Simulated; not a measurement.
**GaH− (quartet): one geometry, many settings at distance Ga1–H2 = 2.568 Å**

What do other methods and options give for GaH− (quartet) at this geometry, and how long do they take?

Method: the settings change from run to run; program: unnamed code, Gaussian basis.

16 further runs of the same task are left out: 1 for a known fault of the program, 12 that didn't finish, 3 set aside as unsound or not needed. Runs told in other sessions of the task aren't counted.

### Step 1. What is computed

The geometry derives from a PBE0/def2-TZVPD stationary point (not a proven minimum). One bond is set to the value named and the two fragments are kept rigid. No spin-orbit coupling is included. The filled d shell of Ga may be among the frozen orbitals whatever the setting's name suggests.

2 atoms, charge -1, spin multiplicity 4.

Atoms are counted from 1 here; the program's logs count them from 0.

No contacts short enough for the rule that draws bonds.

### Step 2. MP2 on ROHF/cc-pVTZ-DK

The input, in.yaml:

```yaml
crystal:
  periodic: [false, false, false]
  atoms:
    - {symbol: Ga, position_ang: [0.000000, 0.000000, 0.000000]}
    - {symbol: H, position_ang: [0.000000, 0.000000, 2.568000]}
basis:
  gaussian: {orbitals: cc-pVTZ-DK}
total_charge: -1
magnetization: {spin_polarized: false, initial_magnetization: 3}
correlation: {method: mp2, electrons: outside_noble_gas}
```

The run is started by

```console
> dft run in.yaml --threads 1 --pin off --events-out ev --progress --plain --max-ram 2393MiB
```

Output:

```text
Functional definition: HF
  name "HF"
  cite "Fock, Z. Phys. 61, 126 (1930) doi:10.1007/BF01340294"
  parent pbe
  exchange = exact_x
  correlation = 0
358 factors; integrals over basis functions are off by at most 9.2e-4 eV
mean field evaluation 1: about -52861.5879 eV, gradient 9.8e0 eV
mean field evaluation 2: about -52861.5938 eV, gradient 9.8e0 eV
mean field evaluation 4: about -52862.6651 eV, gradient 1.4e0 eV
mean field evaluation 8: about -52862.7095 eV, gradient 7.9e-4 eV
mean field evaluation 16: about -52862.5266 eV, gradient 2.8e0 eV
mean field evaluation 32: about -52862.0379 eV, gradient 4.3e-1 eV
mean field evaluation 64: about -52861.9786 eV, gradient 5.6e-4 eV
mean field -52862.70945062 eV, -1942.6687406787 hartree, gradient 7.0e-6 eV, S^2 3.750000; 8 other end points of the search recorded, 0 dependent functions left out
mean field evaluation 96: about -52862.1274 eV, gradient 5.4e-1 eV
14 core orbitals not correlated: weight in the atoms' cores, before any rotation towards them, 1.000 or more for the frozen orbitals, at most 0.000 for the correlated occupied ones
reference -52862.70945062 eV, -1942.6687406787 hartree; 4, 1 occupied and 39, 42 virtual orbitals, 358 factors
second order -1.33069197 eV of doubles, -0.06085901 eV of singles
Total energy: -52864.10100159 eV, -1942.7198792340 hartree
Relativity: scalar
```

Run time: 2.5 s. Hardware: 1 thread of Arm Neoverse V1, shared host.

### Step 3. CCSDT on UHF/def2-mTZVP

The input, in.yaml:

```yaml
crystal:
  periodic: [false, false, false]
  atoms:
    - {symbol: Ga, position_ang: [0.000000, 0.000000, 0.000000]}
    - {symbol: H, position_ang: [0.000000, 0.000000, 2.568000]}
basis:
  gaussian: {orbitals: def2-mTZVP, point_charges: [{charge: 1.00, position_ang: [3.864, -0.555, -0.657]}]}
total_charge: -1
magnetization: {spin_polarized: true, initial_magnetization: 3}
correlation: {method: ccsdt, electrons: outside_noble_gas}
```

Launched as before.

Output:

```text
Functional definition: HF
  name "HF"
  cite "Fock, Z. Phys. 61, 126 (1930) doi:10.1007/BF01340294"
  parent pbe
  exchange = exact_x
  correlation = 0
566 factors; integrals over basis functions are off by at most 1.0e-7 eV
mean field evaluation 1: about -52349.9901 eV, gradient 7.8e0 eV
mean field evaluation 2: about -52349.9908 eV, gradient 7.8e0 eV
mean field evaluation 4: about -52350.6948 eV, gradient 1.8e0 eV
mean field evaluation 8: about -52350.7666 eV, gradient 3.1e-3 eV
mean field evaluation 16: about -52350.7640 eV, gradient 2.1e-1 eV
mean field evaluation 32: about -52349.9960 eV, gradient 5.9e-3 eV
mean field evaluation 64: about -52349.3930 eV, gradient 9.5e-4 eV
mean field evaluation 96: about -52349.2607 eV, gradient 5.1e0 eV
mean field -52350.76671772 eV, -1923.8551922522 hartree, gradient 7.5e-6 eV, S^2 3.781381; 9 other end points of the search recorded, 0 dependent functions left out
determinant -52350.76671772 eV, -1923.8551922522 hartree, with singles and doubles -52352.21314588 eV, -1923.9083475065 hartree
determinant -52349.99598805 eV, -1923.8268684590 hartree, with singles and doubles -52351.44238819 eV, -1923.8800226838 hartree
determinant -52349.39299837 eV, -1923.8047089971 hartree, with singles and doubles -52350.87453292 eV, -1923.8591543876 hartree
determinant -52347.48073462 eV, -1923.7344346004 hartree, with singles and doubles -52349.61943441 eV, -1923.8130303682 hartree
14 core orbitals not correlated: weight in the atoms' cores, before any rotation towards them, 1.000 or more for the frozen orbitals, at most 0.000 for the correlated occupied ones
reference -52350.76671772 eV, -1923.8551922522 hartree; 4, 1 occupied and 21, 24 virtual orbitals, 566 factors
second order -1.01751545 eV of doubles, -0.00000000 eV of singles
cycle   1  -1.28025817 eV  change   -2.6e-1 eV  update   5.7e-2
cycle   2  -1.44289724 eV  change   -1.6e-1 eV  update   2.8e-2
cycle   3  -1.46638460 eV  change   -2.3e-2 eV  update   1.2e-2
cycle   4  -1.47392674 eV  change   -7.5e-3 eV  update   6.9e-3
cycle   5  -1.47559901 eV  change   -1.7e-3 eV  update   4.9e-3
cycle   6  -1.48284507 eV  change   -7.2e-3 eV  update   2.9e-3
cycle   7  -1.48447992 eV  change   -1.6e-3 eV  update   8.1e-4
cycle   8  -1.48382513 eV  change    6.5e-4 eV  update   3.5e-4
cycle   9  -1.48386036 eV  change   -3.5e-5 eV  update   1.7e-4
cycle  10  -1.48395906 eV  change   -9.9e-5 eV  update   9.1e-5
cycle  11  -1.48396451 eV  change   -5.5e-6 eV  update   5.0e-5
cycle  12  -1.48393555 eV  change    2.9e-5 eV  update   2.7e-5
cycle  13  -1.48394086 eV  change   -5.3e-6 eV  update   1.4e-5
cycle  14  -1.48394515 eV  change   -4.3e-6 eV  update   6.8e-6
cycle  15  -1.48394180 eV  change    3.4e-6 eV  update   4.0e-6
cycle  16  -1.48394046 eV  change    1.3e-6 eV  update   1.7e-6
cycle  17  -1.48394091 eV  change   -4.5e-7 eV  update   8.9e-7
cycle  18  -1.48394202 eV  change   -1.1e-6 eV  update   5.4e-7
cycle  19  -1.48394257 eV  change   -5.6e-7 eV  update   3.2e-7
cycle  20  -1.48394267 eV  change   -9.4e-8 eV  update   1.8e-7
Total energy: -52352.25066039 eV, -1923.9097261394 hartree
```

It took 2.9 s on 1 thread of Arm Neoverse V1, shared host.

From the report: ⟨S²⟩ of the determinant 3.781 (pure quartet: 3.75); correlation -1.4839 eV; T1 0.024; largest double amplitude 0.11.

### Step 4. CASSCF(5,8)/6-31G

The input, in.yaml:

```yaml
crystal:
  periodic: [false, false, false]
  atoms:
    - {symbol: Ga, position_ang: [0.000000, 0.000000, 0.000000]}
    - {symbol: H, position_ang: [0.000000, 0.000000, 2.568000]}
basis:
  gaussian: {orbitals: 6-31G}
total_charge: -1
magnetization: {spin_polarized: false, initial_magnetization: 3}
correlation: {active_space: {window: {electrons: 5, orbitals: 8}, states: [{multiplicity: 4, weights: [1, 0.5, 1, 1]}]}}
accuracy: high
```

Launched as before.

Output:

```text
Functional definition: HF
  name "HF"
  cite "Fock, Z. Phys. 61, 126 (1930) doi:10.1007/BF01340294"
  parent pbe
  exchange = exact_x
  correlation = 0
439 factors; integrals over basis functions are off by at most 6.9e-9 eV
mean field evaluation 1: about -52336.8425 eV, gradient 8.9e0 eV
mean field evaluation 2: about -52336.8694 eV, gradient 8.8e0 eV
mean field evaluation 4: about -52337.9217 eV, gradient 1.5e0 eV
mean field evaluation 8: about -52337.9567 eV, gradient 9.2e-5 eV
mean field evaluation 16: about -52332.2384 eV, gradient 2.0e1 eV
mean field evaluation 32: about -52337.9567 eV, gradient 8.6e-8 eV
mean field evaluation 64: about -52337.8821 eV, gradient 6.9e-1 eV
mean field evaluation 96: about -52337.0570 eV, gradient 2.4e-2 eV
mean field -52337.95665994 eV, -1923.3844313116 hartree, gradient 5.4e-8 eV, S^2 3.750000; 10 other end points of the search recorded, 0 dependent functions left out
reference -52337.95665994 eV, -1923.3844313116 hartree; 18, 15 occupied and 13, 16 virtual orbitals, 439 factors
state -52338.66453369 eV, -1923.4104451922 hartree
state -52337.59819785 eV, -1923.3712580727 hartree
state -52337.59819785 eV, -1923.3712580727 hartree
state -52336.74724210 eV, -1923.3399860257 hartree
an earlier search ended where averaged states of different weights were degenerate, so these states were given the mean of their weights and the orbitals were optimised with it
Total energy: -52337.65973502 eV, -1923.3735195220 hartree
```

Run time: 16 s. Hardware: 1 thread of Arm Neoverse V1, shared host.

From the report: 560 determinants; active occupations (of the averaged states) 1.70, 1.14, 0.79, 0.79, 0.55, 0.02, 0.01, 0.01.

### Step 5. NEVPT2(3,5)/aug-cc-pVDZ

The input, in.yaml:

```yaml
crystal:
  periodic: [false, false, false]
  atoms:
    - {symbol: Ga, position_ang: [0.000000, 0.000000, 0.000000]}
    - {symbol: H, position_ang: [0.000000, 0.000000, 2.568000]}
basis:
  gaussian: {orbitals: aug-cc-pVDZ}
total_charge: -1
magnetization: {spin_polarized: false, initial_magnetization: 3}
correlation: {method: sc_nevpt2, electrons: outside_noble_gas, active_space: {window: {electrons: 3, orbitals: 5}, states: [{multiplicity: 4, weights: [1, 0.5]}]}}
output: {forces: true}
```

Same command.

Output:

```text
Functional definition: HF
  name "HF"
  cite "Fock, Z. Phys. 61, 126 (1930) doi:10.1007/BF01340294"
  parent pbe
  exchange = exact_x
  correlation = 0
799 factors; integrals over basis functions are off by at most 1.3e-7 eV
mean field evaluation 1: about -52342.6260 eV, gradient 1.1e1 eV
mean field evaluation 2: about -52342.7098 eV, gradient 1.1e1 eV
mean field evaluation 4: about -52346.0913 eV, gradient 2.3e0 eV
mean field evaluation 8: about -52346.2424 eV, gradient 9.2e-3 eV
mean field evaluation 16: about -52345.0891 eV, gradient 2.7e0 eV
mean field evaluation 32: about -52345.6475 eV, gradient 1.3e-6 eV
mean field evaluation 64: about -52345.6424 eV, gradient 2.6e-1 eV
mean field evaluation 96: about -52345.4141 eV, gradient 9.6e-1 eV
mean field -52346.24243652 eV, -1923.6889279845 hartree, gradient 1.2e-6 eV, S^2 3.750000; 9 other end points of the search recorded, 0 dependent functions left out
reference -52346.24243652 eV, -1923.6889279845 hartree; 18, 15 occupied and 27, 30 virtual orbitals, 799 factors
state -52346.23786474 eV, -1923.6887599749 hartree
state -52345.61920835 eV, -1923.6660247718 hartree
state -52346.23786474 eV, -1923.6887599749 hartree; corrected -52347.56328559 eV, -1923.7374682927 hartree
state -52345.61920835 eV, -1923.6660247718 hartree; corrected -52346.88148805 eV, -1923.7124126951 hartree
the calculation of the forces begins
Total energy: -52347.33601974 eV, -1923.7291164268 hartree
Atom 0 at     0.000000     0.000000     0.000000 Å, force    -0.000000    -0.000000    -0.112712 eV/Å
Atom 1 at     0.000000     0.000000     2.568000 Å, force     0.000000     0.000000     0.112712 eV/Å
Dipole moment:    -0.000000     0.000000     0.273712 e Å
```

It took 7.5 s on 1 thread of Arm Neoverse V1, shared host.

From the report: 4 determinants; active occupations (of the averaged states) 1.00, 1.00, 0.67, 0.33, 0.00.

### Step 6. CASSCF(3,8)/def2-mTZVP

The input, in.yaml:

```yaml
crystal:
  periodic: [false, false, false]
  atoms:
    - {symbol: Ga, position_ang: [0.000000, 0.000000, 0.000000]}
    - {symbol: H, position_ang: [0.000000, 0.000000, 2.568000]}
basis:
  gaussian: {orbitals: def2-mTZVP}
total_charge: -1
magnetization: {spin_polarized: false, initial_magnetization: 3}
correlation: {active_space: {window: {electrons: 3, orbitals: 8}}}
output: {forces: true}
```

Launched as before.

Output:

```text
Functional definition: HF
  name "HF"
  cite "Fock, Z. Phys. 61, 126 (1930) doi:10.1007/BF01340294"
  parent pbe
  exchange = exact_x
  correlation = 0
366 factors; integrals over basis functions are off by at most 6.8e-4 eV
mean field evaluation 1: about -52345.6825 eV, gradient 1.0e1 eV
mean field evaluation 2: about -52345.6834 eV, gradient 1.0e1 eV
mean field evaluation 4: about -52346.5769 eV, gradient 1.4e0 eV
mean field evaluation 8: about -52346.6356 eV, gradient 3.2e-3 eV
mean field evaluation 16: about -52346.1497 eV, gradient 1.3e0 eV
mean field evaluation 32: about -52346.5464 eV, gradient 2.6e0 eV
mean field -52346.63558553 eV, -1923.7033759441 hartree, gradient 1.9e-6 eV, S^2 3.750000; 8 other end points of the search recorded, 0 dependent functions left out
reference -52346.63558553 eV, -1923.7033759441 hartree; 18, 15 occupied and 21, 24 virtual orbitals, 366 factors
state -52346.74643440 eV, -1923.7074495653 hartree
the calculation of the forces begins
Total energy: -52346.74643440 eV, -1923.7074495653 hartree
Atom 0 at     0.000000     0.000000     0.000000 Å, force    -0.000000    -0.000000     0.113415 eV/Å
Atom 1 at     0.000000     0.000000     2.568000 Å, force     0.000000     0.000000    -0.113415 eV/Å
Dipole moment:    -0.000000    -0.000000     0.016927 e Å
```

Run time: 6 s. Hardware: 1 thread of Arm Neoverse V1, shared host.

From the report: 56 determinants; active occupations 1.00, 1.00, 1.00, 0.00, 0.00, 0.00, 0.00, 0.00.

(Part 1 of 2 ends here.)
